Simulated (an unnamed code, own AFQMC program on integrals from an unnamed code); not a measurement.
# CHAlGa (doublet): AFQMC on the coupled-cluster ladder at scale of all distances = 1.750, cc-pVDZ

Aim: compute CHAlGa (doublet) with auxiliary-field quantum Monte Carlo on the same integrals as coupled cluster, and set the energies side by side.

Method: cc-pVDZ, frozen cores; program: unnamed code, Gaussian basis, and an in-house AFQMC program on its integrals; all values are calculated.

To be run: PBE (unrestricted); r2SCAN (unrestricted); PBE0 (unrestricted); B3LYP (unrestricted); wB97M-V (unrestricted); B2PLYP (unrestricted); CCSD(T) on UHF; CCSDT(Q) on UHF; Phaseless AFQMC, CISD trial on UHF; CCSD(T) on ROHF; CCSDT(Q) on ROHF; Phaseless AFQMC, CISD trial on ROHF.

3 further runs of the same task are left out: 3 that didn't finish. Runs told in other sessions of the task aren't counted.

## Step 1: The system

The geometry derives from a PBE0/def2-TZVP stationary point (not a proven minimum). All distances are scaled together. No spin-orbit coupling is included. The filled d shell of Ga may be among the frozen orbitals whatever the setting's name suggests.

4 atoms, charge 0, spin multiplicity 2.

Atoms are counted from 1 here; the program's logs count them from 0.

No contacts short enough for the rule that draws bonds.

## Step 2: PBE (unrestricted)

in.yaml

```yaml
crystal:
  periodic: [false, false, false]
  atoms:
    - {symbol: Al, position_ang: [0.000000, -0.390582, 4.005359]}
    - {symbol: C, position_ang: [0.000000, 1.323805, 1.228883]}
    - {symbol: Ga, position_ang: [0.000000, -0.123821, -1.779470]}
    - {symbol: H, position_ang: [0.000000, 3.246087, 1.229742]}
basis:
  gaussian: {orbitals: cc-pVDZ}
magnetization: {spin_polarized: true, initial_magnetization: 1}
hamiltonian: {xc: {name: PBE}}
output: {orbitals: {seedname: orbitals}}
```

Launch:

```sh
$ dft run in.yaml --threads 1 --pin off --events-out ev --progress --plain --max-ram 1382MiB
```

The program printed:

```text
Functional definition: PBE
  name "PBE"
  cite "Perdew, Burke & Ernzerhof, Phys. Rev. Lett. 77, 3865 (1996) doi:10.1103/PhysRevLett.77.3865"
  parent pbe
  parameter kappa = 0.804
  parameter beta = 0.06672455060314922
  exchange = pbe_x(kappa = kappa, mu = beta*pi^2/3)
  correlation = pbe_c(beta = beta)
869 factors; their error is unknown
mean field evaluation 1: about -59990.9231 eV, gradient 3.9e1 eV
mean field evaluation 2: about -59832.3264 eV, gradient 5.0e1 eV
mean field evaluation 4: about -59856.2717 eV, gradient 1.1e2 eV
mean field evaluation 8: about -60004.7277 eV, gradient 5.4e-1 eV
mean field evaluation 16: about -60004.7152 eV, gradient 1.4e-5 eV
mean field evaluation 32: about -60004.4173 eV, gradient 6.7e-6 eV
mean field evaluation 64: about -60003.7847 eV, gradient 7.2e0 eV
mean field evaluation 96: about -60004.5438 eV, gradient 7.0e-1 eV
mean field evaluation 128: about -60004.6319 eV, gradient 5.8e-1 eV
mean field evaluation 160: about -60004.3565 eV, gradient 1.1e0 eV
mean field -60004.71515492 eV, -2205.1326092865 hartree, gradient 4.7e-6 eV, S^2 0.834103; 11 other end points of the search recorded, 0 dependent functions left out
reference -60004.71519831 eV, -2205.1326108810 hartree; 26, 25 occupied and 38, 39 virtual orbitals, 869 factors
Total energy: -60004.71519831 eV, -2205.1326108810 hartree
```

Wall time 21 s (1 thread of Intel Xeon Platinum 8375C at 2.90GHz (Ice Lake), shared host).

From the report: ⟨S²⟩ of the determinant 0.834 (pure doublet: 0.75).

## Step 3: r2SCAN (unrestricted)

in.yaml: that of step 2 with these lines changed.

```diff
@@ -10,3 +10,2 @@
 magnetization: {spin_polarized: true, initial_magnetization: 1}
-hamiltonian: {xc: {name: PBE}}
-output: {orbitals: {seedname: orbitals}}
+hamiltonian: {xc: {name: r2SCAN}}
```

Same command.

The program printed (excerpt; [...] marks lines left out):

```text
Functional definition: r2SCAN
  name "r2SCAN"
  cite "Furness, Kaplan, Ning, Perdew & Sun, J. Phys. Chem. Lett. 11, 8208 (2020) doi:10.1021/acs.jpclett.0c02405"
  cite "Furness, Kaplan, Ning, Perdew & Sun, J. Phys. Chem. Lett. 11, 9248 (2020) doi:10.1021/acs.jpclett.0c03077"
  parent r2scan
[...]
869 factors; their error is unknown
[...]
mean field -60015.35690334 eV, -2205.5236863276 hartree, gradient 4.2e-6 eV, S^2 1.886656; 20 other end points of the search recorded, 0 dependent functions left out
reference -60015.35692209 eV, -2205.5236870168 hartree; 26, 25 occupied and 38, 39 virtual orbitals, 869 factors
Total energy: -60015.35692209 eV, -2205.5236870168 hartree
```

It took 1.7 min on 1 thread of Intel Xeon Platinum 8375C at 2.90GHz (Ice Lake), shared host.

From the report: ⟨S²⟩ of the determinant 1.887 (pure doublet: 0.75). The determinant of r2SCAN (⟨S²⟩ 1.89) is far from a pure spin state, so its energy mixes those of several spin states; that is harmless only where they are near-degenerate.

## Step 4: PBE0 (unrestricted)

in.yaml: that of step 3 with these lines changed.

```diff
@@ -10,2 +10,3 @@
 magnetization: {spin_polarized: true, initial_magnetization: 1}
-hamiltonian: {xc: {name: r2SCAN}}
+hamiltonian: {xc: {name: PBE0}}
+output: {orbitals: {seedname: orbitals}}
```

The command is unchanged.

The program printed (excerpt; [...] marks lines left out):

```text
Functional definition: PBE0
  name "PBE0"
  cite "Adamo & Barone, J. Chem. Phys. 110, 6158 (1999) doi:10.1063/1.478522"
  cite "Perdew, Burke & Ernzerhof, Phys. Rev. Lett. 77, 3865 (1996) doi:10.1103/PhysRevLett.77.3865"
  parent pbe
[...]
684 factors; integrals over basis functions are off by at most 8.2e-4 eV
[...]
mean field -60005.72334960 eV, -2205.1696597575 hartree, gradient 9.3e-6 eV, S^2 1.282008; 7 other end points of the search recorded, 0 dependent functions left out
reference -60005.72338377 eV, -2205.1696610133 hartree; 26, 25 occupied and 38, 39 virtual orbitals, 684 factors
Total energy: -60005.72338377 eV, -2205.1696610133 hartree
```

Run time: 43 s. Hardware: 1 thread of Intel Xeon Platinum 8375C at 2.90GHz (Ice Lake), shared host.

From the report: ⟨S²⟩ of the determinant 1.282 (pure doublet: 0.75). The determinant of PBE0 (⟨S²⟩ 1.28) is far from a pure spin state, so its energy mixes those of several spin states; that is harmless only where they are near-degenerate.

## Step 5: B3LYP (unrestricted)

in.yaml: that of step 4 with these lines changed.

```diff
@@ -10,3 +10,2 @@
 magnetization: {spin_polarized: true, initial_magnetization: 1}
-hamiltonian: {xc: {name: PBE0}}
-output: {orbitals: {seedname: orbitals}}
+hamiltonian: {xc: {name: B3LYP}}
```

The command is unchanged.

The program printed (excerpt; [...] marks lines left out):

```text
Functional definition: B3LYP
  name "B3LYP"
  cite "Stephens, Devlin, Chabalowski & Frisch, J. Phys. Chem. 98, 11623 (1994) doi:10.1021/j100096a001"
  cite "Becke, Phys. Rev. A 38, 3098 (1988) doi:10.1103/PhysRevA.38.3098"
  cite "Lee, Yang & Parr, Phys. Rev. B 37, 785 (1988) doi:10.1103/PhysRevB.37.785"
  cite "Vosko, Wilk & Nusair, Can. J. Phys. 58, 1200 (1980) doi:10.1139/p80-159"
[...]
684 factors; integrals over basis functions are off by at most 8.2e-4 eV
[...]
mean field -60019.55471926 eV, -2205.6779532175 hartree, gradient 9.6e-6 eV, S^2 1.046833; 12 other end points of the search recorded, 0 dependent functions left out
reference -60019.55499213 eV, -2205.6779632452 hartree; 26, 25 occupied and 38, 39 virtual orbitals, 684 factors
Total energy: -60019.55499213 eV, -2205.6779632452 hartree
```

It took 35 s on 1 thread of Intel Xeon Platinum 8375C at 2.90GHz (Ice Lake), shared host.

From the report: ⟨S²⟩ of the determinant 1.047 (pure doublet: 0.75).

## Step 6: wB97M-V (unrestricted)

in.yaml: that of step 5 with these lines changed.

```diff
@@ -10,2 +10,3 @@
 magnetization: {spin_polarized: true, initial_magnetization: 1}
-hamiltonian: {xc: {name: B3LYP}}
+hamiltonian: {xc: {name: wB97M-V}}
+output: {orbitals: {seedname: orbitals}}
```

The command is unchanged.

The program printed (excerpt; [...] marks lines left out):

```text
Functional definition: wB97M-V
  name "wB97M-V"
  cite "Mardirossian & Head-Gordon, J. Chem. Phys. 144, 214110 (2016) doi:10.1063/1.4952647"
  cite "Becke, J. Chem. Phys. 107, 8554 (1997) doi:10.1063/1.475007"
  cite "Vydrov & Van Voorhis, J. Chem. Phys. 133, 244103 (2010) doi:10.1063/1.3521275"
  # Of w^i u^j: cxij and so on, Table III.
[...]
  gx(w, u) = 1 - cx + cx01*u + cx10*w
  gss(w, u) = css00 + css04*u^4 + css10*w + css20*w^2 + css43*w^4*u^3
  gos(w, u) = cos00 + cos10*w + (cos20 + cos21*u)*w^2 + (cos60 + cos61*u)*w^6
[...]
      + integral(e_c_pw_mod_opposite_spin*gos(b97_w_opposite, b97_u_opposite)) + vv10(b, c)
684 factors; integrals over basis functions are off by at most 8.2e-4 eV
207 factors; integrals over basis functions are off by at most 2.2e-5 eV
[...]
mean field -60013.28132080 eV, -2205.4474100764 hartree, gradient 9.4e-6 eV, S^2 1.755218; 13 other end points of the search recorded, 0 dependent functions left out
reference -60013.28136729 eV, -2205.4474117848 hartree; 26, 25 occupied and 38, 39 virtual orbitals, 684 factors
Total energy: -60013.28136729 eV, -2205.4474117848 hartree
```

It took 2.2 min on 1 thread of Intel Xeon Platinum 8375C at 2.90GHz (Ice Lake), shared host; peak memory 0.35 GiB.

From the report: ⟨S²⟩ of the determinant 1.755 (pure doublet: 0.75). The determinant of wB97M-V (⟨S²⟩ 1.76) is far from a pure spin state, so its energy mixes those of several spin states; that is harmless only where they are near-degenerate.

## Step 7: B2PLYP (unrestricted)

in.yaml: that of step 6 with these lines changed.

```diff
@@ -10,3 +10,3 @@
 magnetization: {spin_polarized: true, initial_magnetization: 1}
-hamiltonian: {xc: {name: wB97M-V}}
-output: {orbitals: {seedname: orbitals}}
+hamiltonian: {xc: {name: B2PLYP}}
+correlation: {electrons: outside_noble_gas}
```

Same command.

The program printed (excerpt; [...] marks lines left out):

```text
Functional definition: B2PLYP
  name "B2PLYP"
  cite "Grimme, J. Chem. Phys. 124, 034108 (2006) doi:10.1063/1.2148954"
  cite "Becke, Phys. Rev. A 38, 3098 (1988) doi:10.1103/PhysRevA.38.3098"
  cite "Lee, Yang & Parr, Phys. Rev. B 37, 785 (1988) doi:10.1103/PhysRevB.37.785"
[...]
684 factors; integrals over basis functions are off by at most 8.2e-4 eV
[...]
mean field -59999.72489077 eV, -2204.9492204616 hartree, gradient 1.4e-7 eV, S^2 2.091496; 16 other end points of the search recorded, 0 dependent functions left out
20 core orbitals not correlated: weight in the atoms' cores, before any rotation towards them, 1.000 or more for the frozen orbitals, at most 0.000 for the correlated occupied ones
reference -59999.72506237 eV, -2204.9492267678 hartree; 6, 5 occupied and 38, 39 virtual orbitals, 684 factors
second order -5.67755947 eV of doubles, -0.00000000 eV of singles
Total energy: -60001.25800343 eV, -2205.0055613126 hartree
```

Run time: 64 s. Hardware: 1 thread of Intel Xeon Platinum 8375C at 2.90GHz (Ice Lake), shared host.

From the report: ⟨S²⟩ of the determinant 2.091 (pure doublet: 0.75). The determinant of B2PLYP (⟨S²⟩ 2.09) is far from a pure spin state, so its energy mixes those of several spin states; that is harmless only where they are near-degenerate.

## Step 8: CCSD(T) on UHF

in.yaml: that of step 7 with these lines changed.

```diff
@@ -10,3 +10,2 @@
 magnetization: {spin_polarized: true, initial_magnetization: 1}
-hamiltonian: {xc: {name: B2PLYP}}
-correlation: {electrons: outside_noble_gas}
+correlation: {method: ccsd_t, electrons: outside_noble_gas, hamiltonian_folder: ham}
```

The command is unchanged.

The program printed (excerpt; [...] marks lines left out):

```text
Functional definition: HF
  name "HF"
  cite "Fock, Z. Phys. 61, 126 (1930) doi:10.1007/BF01340294"
  parent pbe
[...]
684 factors; integrals over basis functions are off by at most 8.2e-4 eV
[...]
mean field -59954.30000257 eV, -2203.2798866105 hartree, gradient 3.9e-6 eV, S^2 2.458538; 37 other end points of the search recorded, 0 dependent functions left out
determinant -59954.30000257 eV, -2203.2798866105 hartree, with singles and doubles -59959.78632777 eV, -2203.4815053427 hartree
determinant -59954.27785985 eV, -2203.2790728805 hartree, with singles and doubles -59959.77502761 eV, -2203.4810900693 hartree
determinant -59954.22881410 eV, -2203.2772704823 hartree, with singles and doubles -59959.75058787 eV, -2203.4801919256 hartree
determinant -59954.20111077 eV, -2203.2762524037 hartree, with singles and doubles -59959.73184593 eV, -2203.4795031720 hartree
[...]
determinant -59953.65747508 eV, -2203.2562741606 hartree, with singles and doubles -59959.80998820 eV, -2203.4823748476 hartree
determinant -59953.64985664 eV, -2203.2559941880 hartree, with singles and doubles -59959.43918044 eV, -2203.4687479135 hartree
determinant -59953.64379327 eV, -2203.2557713632 hartree, with singles and doubles -59959.46899695 eV, -2203.4698436503 hartree
20 core orbitals not correlated: weight in the atoms' cores, before any rotation towards them, 1.000 or more for the frozen orbitals, at most 0.000 for the correlated occupied ones
reference -59954.30000257 eV, -2203.2798866105 hartree; 6, 5 occupied and 38, 39 virtual orbitals, 684 factors
second order -3.79889633 eV of doubles, -0.00000000 eV of singles
cycle   1  -5.56519900 eV  change    4.0e-7 eV  update   6.9e-6
[...]
cycle  13  -5.56521136 eV  change   -3.5e-6 eV  update   9.4e-7
perturbative correction -0.25621902 eV, -0.0094158752 hartree
Total energy: -59960.12143295 eV, -2203.4938202310 hartree
```

It took 2.2 min on 1 thread of Intel Xeon Platinum 8375C at 2.90GHz (Ice Lake), shared host.

From the report: ⟨S²⟩ of the determinant 2.459 (pure doublet: 0.75); correlation -5.8214 eV; T1 0.146; largest double amplitude 0.13. The determinant of CCSD(T) (⟨S²⟩ 2.46) is far from a pure spin state, so its energy mixes those of several spin states; high orders of coupled cluster remove much of that, low ones don't.

This run also writes the integrals to the folder ham.

## Step 9: CCSDT(Q) on UHF

in.yaml: that of step 8 with these lines changed.

```diff
@@ -10,2 +10,2 @@
 magnetization: {spin_polarized: true, initial_magnetization: 1}
-correlation: {method: ccsd_t, electrons: outside_noble_gas, hamiltonian_folder: ham}
+correlation: {method: ccsdt_q, electrons: outside_noble_gas}
```

Launched as before.

The program printed (excerpt; [...] marks lines left out):

```text
Functional definition: HF
  name "HF"
  cite "Fock, Z. Phys. 61, 126 (1930) doi:10.1007/BF01340294"
  parent pbe
[...]
1226 factors; integrals over basis functions are off by at most 2.7e-7 eV
[...]
mean field -59954.30006097 eV, -2203.2798887564 hartree, gradient 3.4e-6 eV, S^2 2.458539; 38 other end points of the search recorded, 0 dependent functions left out
determinant -59954.30006097 eV, -2203.2798887564 hartree, with singles and doubles -59959.78639962 eV, -2203.4815079832 hartree
determinant -59954.27790823 eV, -2203.2790746584 hartree, with singles and doubles -59959.77509065 eV, -2203.4810923861 hartree
determinant -59954.22886910 eV, -2203.2772725034 hartree, with singles and doubles -59959.75065565 eV, -2203.4801944165 hartree
determinant -59954.20115617 eV, -2203.2762540722 hartree, with singles and doubles -59959.73190515 eV, -2203.4795053481 hartree
[...]
determinant -59953.65756435 eV, -2203.2562774412 hartree, with singles and doubles -59959.81006554 eV, -2203.4823776898 hartree
determinant -59953.64990828 eV, -2203.2559960860 hartree, with singles and doubles -59959.43924036 eV, -2203.4687501156 hartree
determinant -59953.64386525 eV, -2203.2557740087 hartree, with singles and doubles -59959.46907662 eV, -2203.4698465781 hartree
20 core orbitals not correlated: weight in the atoms' cores, before any rotation towards them, 1.000 or more for the frozen orbitals, at most 0.000 for the correlated occupied ones
reference -59954.30006097 eV, -2203.2798887564 hartree; 6, 5 occupied and 38, 39 virtual orbitals, 1226 factors
second order -3.79891129 eV of doubles, -0.00000000 eV of singles
cycle   1  -4.70095441 eV  change   -9.0e-1 eV  update   1.2e-1
[...]
cycle  16  -5.88973637 eV  change   -5.0e-7 eV  update   8.5e-7
perturbative correction -0.04221758 eV, -0.0015514675 hartree
Total energy: -59960.23201492 eV, -2203.4978840434 hartree
```

Wall time 5.6 min (1 thread of Intel Xeon Platinum 8375C at 2.90GHz (Ice Lake), shared host); peak memory 0.69 GiB.

From the report: ⟨S²⟩ of the determinant 2.459 (pure doublet: 0.75); correlation -5.9320 eV; T1 0.110; largest double amplitude 0.16. The determinant of CCSDT(Q) (⟨S²⟩ 2.46) is far from a pure spin state, so its energy mixes those of several spin states; high orders of coupled cluster remove much of that, low ones don't.

## Step 10: Phaseless AFQMC, CISD trial on UHF

It reads the integrals that the CCSD(T) run on this determinant wrote.

Launch:

```sh
$ afqmc ham --method phaseless --trial cisd --walkers 60 --populations 1 --least-time 40 --time-step 0.005 --steps-per-block 50 --equilibration-blocks 40 --max-blocks 300 --target-error 0.0008 --factor-cut 1e-05 --start spin_pure --seed 6627 --release-times 0.24,0.51,0.99,1.62,2.4 --release-step 0.03 --release-every 4 --taylor-order 6
```

The program printed:

```text
orbitals 44  electrons 6 5  factors 290 of 684
reference energy -2203.27988661 Eh
CCSD correlation -0.20451812 Eh in 34 cycles, weight of the determinant in the CISD state 0.5405
energy of the start -2203.406631 Eh
 block  time / (1/Eh)  mean weight  energy / Eh
     1     0.250  1.0001  -2203.431589
     2     0.500  1.0012  -2203.446461
     3     0.750  1.0007  -2203.454659
     4     1.000  0.9978  -2203.467832
     5     1.250  1.0014  -2203.472582
     6     1.500  1.0012  -2203.472783
     7     1.750  1.0000  -2203.474745
     8     2.000  0.9999  -2203.472969
     9     2.250  0.9983  -2203.475631
    10     2.500  1.0012  -2203.484807
    17     4.250  0.9997  -2203.492427
    25     6.250  1.0013  -2203.488589
    33     8.250  1.0008  -2203.503385
    41    10.250  0.9976  -2203.476841
    49    12.250  1.0007  -2203.505584
    57    14.250  0.9995  -2203.500155
    65    16.250  1.0004  -2203.480832
    73    18.250  0.9981  -2203.491630
    81    20.250  0.9999  -2203.452929
    89    22.250  0.9984  -2203.505203
    97    24.250  1.0019  -2203.501826
   105    26.250  0.9944  -2203.484547
   113    28.250  1.0024  -2203.485891
   121    30.250  0.9992  -2203.516368
   129    32.250  0.9996  -2203.491989
   137    34.250  0.9998  -2203.495404
   145    36.250  0.9950  -2203.498593
   153    38.250  0.9992  -2203.495814
   161    40.250  1.0021  -2203.525742
   169    42.250  0.9993  -2203.493151
   177    44.250  0.9977  -2203.503198
   185    46.250  0.9988  -2203.521618
   193    48.250  0.9985  -2203.493732
   201    50.250  1.0012  -2203.470427
   209    52.250  1.0006  -2203.515583
   217    54.250  1.0009  -2203.479238
   225    56.250  1.0015  -2203.473429
   233    58.250  1.0004  -2203.492454
   241    60.250  1.0029  -2203.505791
   249    62.250  1.0001  -2203.477343
   257    64.250  1.0000  -2203.486720
   265    66.250  1.0009  -2203.524318
   273    68.250  1.0028  -2203.528727
   281    70.250  1.0001  -2203.495579
   289    72.250  1.0010  -2203.494862
   297    74.250  0.9986  -2203.493541
   305    76.250  1.0028  -2203.489041
   313    78.250  1.0004  -2203.489148
   321    80.250  1.0004  -2203.496722
   329    82.250  1.0001  -2203.475698
   337    84.250  1.0029  -2203.503989
blocks merged  error / Eh  count
     1  0.000866  300
     2  0.001020  150
     4  0.001156  75
     8  0.001273  37
    16  0.001479  18
    32  0.001074  9
released: time / (1/Eh)  energy / Eh  error  mean overlap
  0.24  -2203.498088  0.002475  0.9932
  0.51  -2203.501175  0.002369  0.9854
  0.99  -2203.501825  0.002742  0.9870
  1.62  -2203.502342  0.003979  0.9774
  2.40  -2203.508904  0.005602  0.9350
energy -2203.495802 +/- 0.001479 Eh
```

Energy -59960.1754 ± 0.0402 eV. Caveats: constraint bias not in the error; error above the target.

## Step 11: CCSD(T) on ROHF

in.yaml: that of step 9 with these lines changed.

```diff
@@ -9,3 +9,3 @@
   gaussian: {orbitals: cc-pVDZ}
-magnetization: {spin_polarized: true, initial_magnetization: 1}
-correlation: {method: ccsdt_q, electrons: outside_noble_gas}
+magnetization: {spin_polarized: false, initial_magnetization: 1}
+correlation: {method: ccsd_t, electrons: outside_noble_gas, hamiltonian_folder: ham}
```

Launch:

```sh
$ dft run in.yaml --threads 1 --pin off --events-out ev --progress --plain --max-ram 1382MiB
```

The program printed (excerpt; [...] marks lines left out):

```text
Functional definition: HF
  name "HF"
  cite "Fock, Z. Phys. 61, 126 (1930) doi:10.1007/BF01340294"
  parent pbe
[...]
684 factors; integrals over basis functions are off by at most 8.2e-4 eV
[...]
mean field -59952.27935720 eV, -2203.2056292625 hartree, gradient 7.9e-6 eV, S^2 0.750000; 31 other end points of the search recorded, 0 dependent functions left out
[...]
determinant -59952.27935720 eV, -2203.2056292625 hartree, with singles and doubles -59959.77971468 eV, -2203.4812623160 hartree
determinant -59952.13046171 eV, -2203.2001574543 hartree, with singles and doubles -59959.42763810 eV, -2203.4683237406 hartree
determinant -59952.09175003 eV, -2203.1987348261 hartree, with singles and doubles -59959.31878989 eV, -2203.4643236424 hartree
determinant -59952.08320954 eV, -2203.1984209689 hartree, with singles and doubles -59959.44235252 eV, -2203.4688644852 hartree
[...]
determinant -59950.74323392 eV, -2203.1491777733 hartree, with singles and doubles -59959.59675652 eV, -2203.4745387278 hartree
determinant -59950.70834058 eV, -2203.1478954668 hartree, with singles and doubles -59959.02411533 eV, -2203.4534945522 hartree
determinant -59950.70834058 eV, -2203.1478954668 hartree, with singles and doubles -59959.14726487 eV, -2203.4580202141 hartree
[...]
unrestricted determinant -59954.30000257 eV, -2203.2798866105 hartree, S^2 2.4585
20 core orbitals not correlated: weight in the atoms' cores, before any rotation towards them, 1.000 or more for the frozen orbitals, at most 0.000 for the correlated occupied ones
reference -59952.27935720 eV, -2203.2056292625 hartree; 6, 5 occupied and 38, 39 virtual orbitals, 684 factors
second order -5.91069843 eV of doubles, -0.08050109 eV of singles
cycle   1  -7.51120989 eV  change    8.8e-8 eV  update   7.2e-6
perturbative correction -0.56526890 eV, -0.0207732490 hartree
Total energy: -59960.35583599 eV, -2203.5024343838 hartree
```

Run time: 74 s. Hardware: 1 thread of Intel Xeon Platinum 8375C at 2.90GHz (Ice Lake), shared host.

From the report: correlation -8.0765 eV; T1 0.064; largest double amplitude 0.18.

This run also writes the integrals to the folder ham.

[end of part 1 of 2]
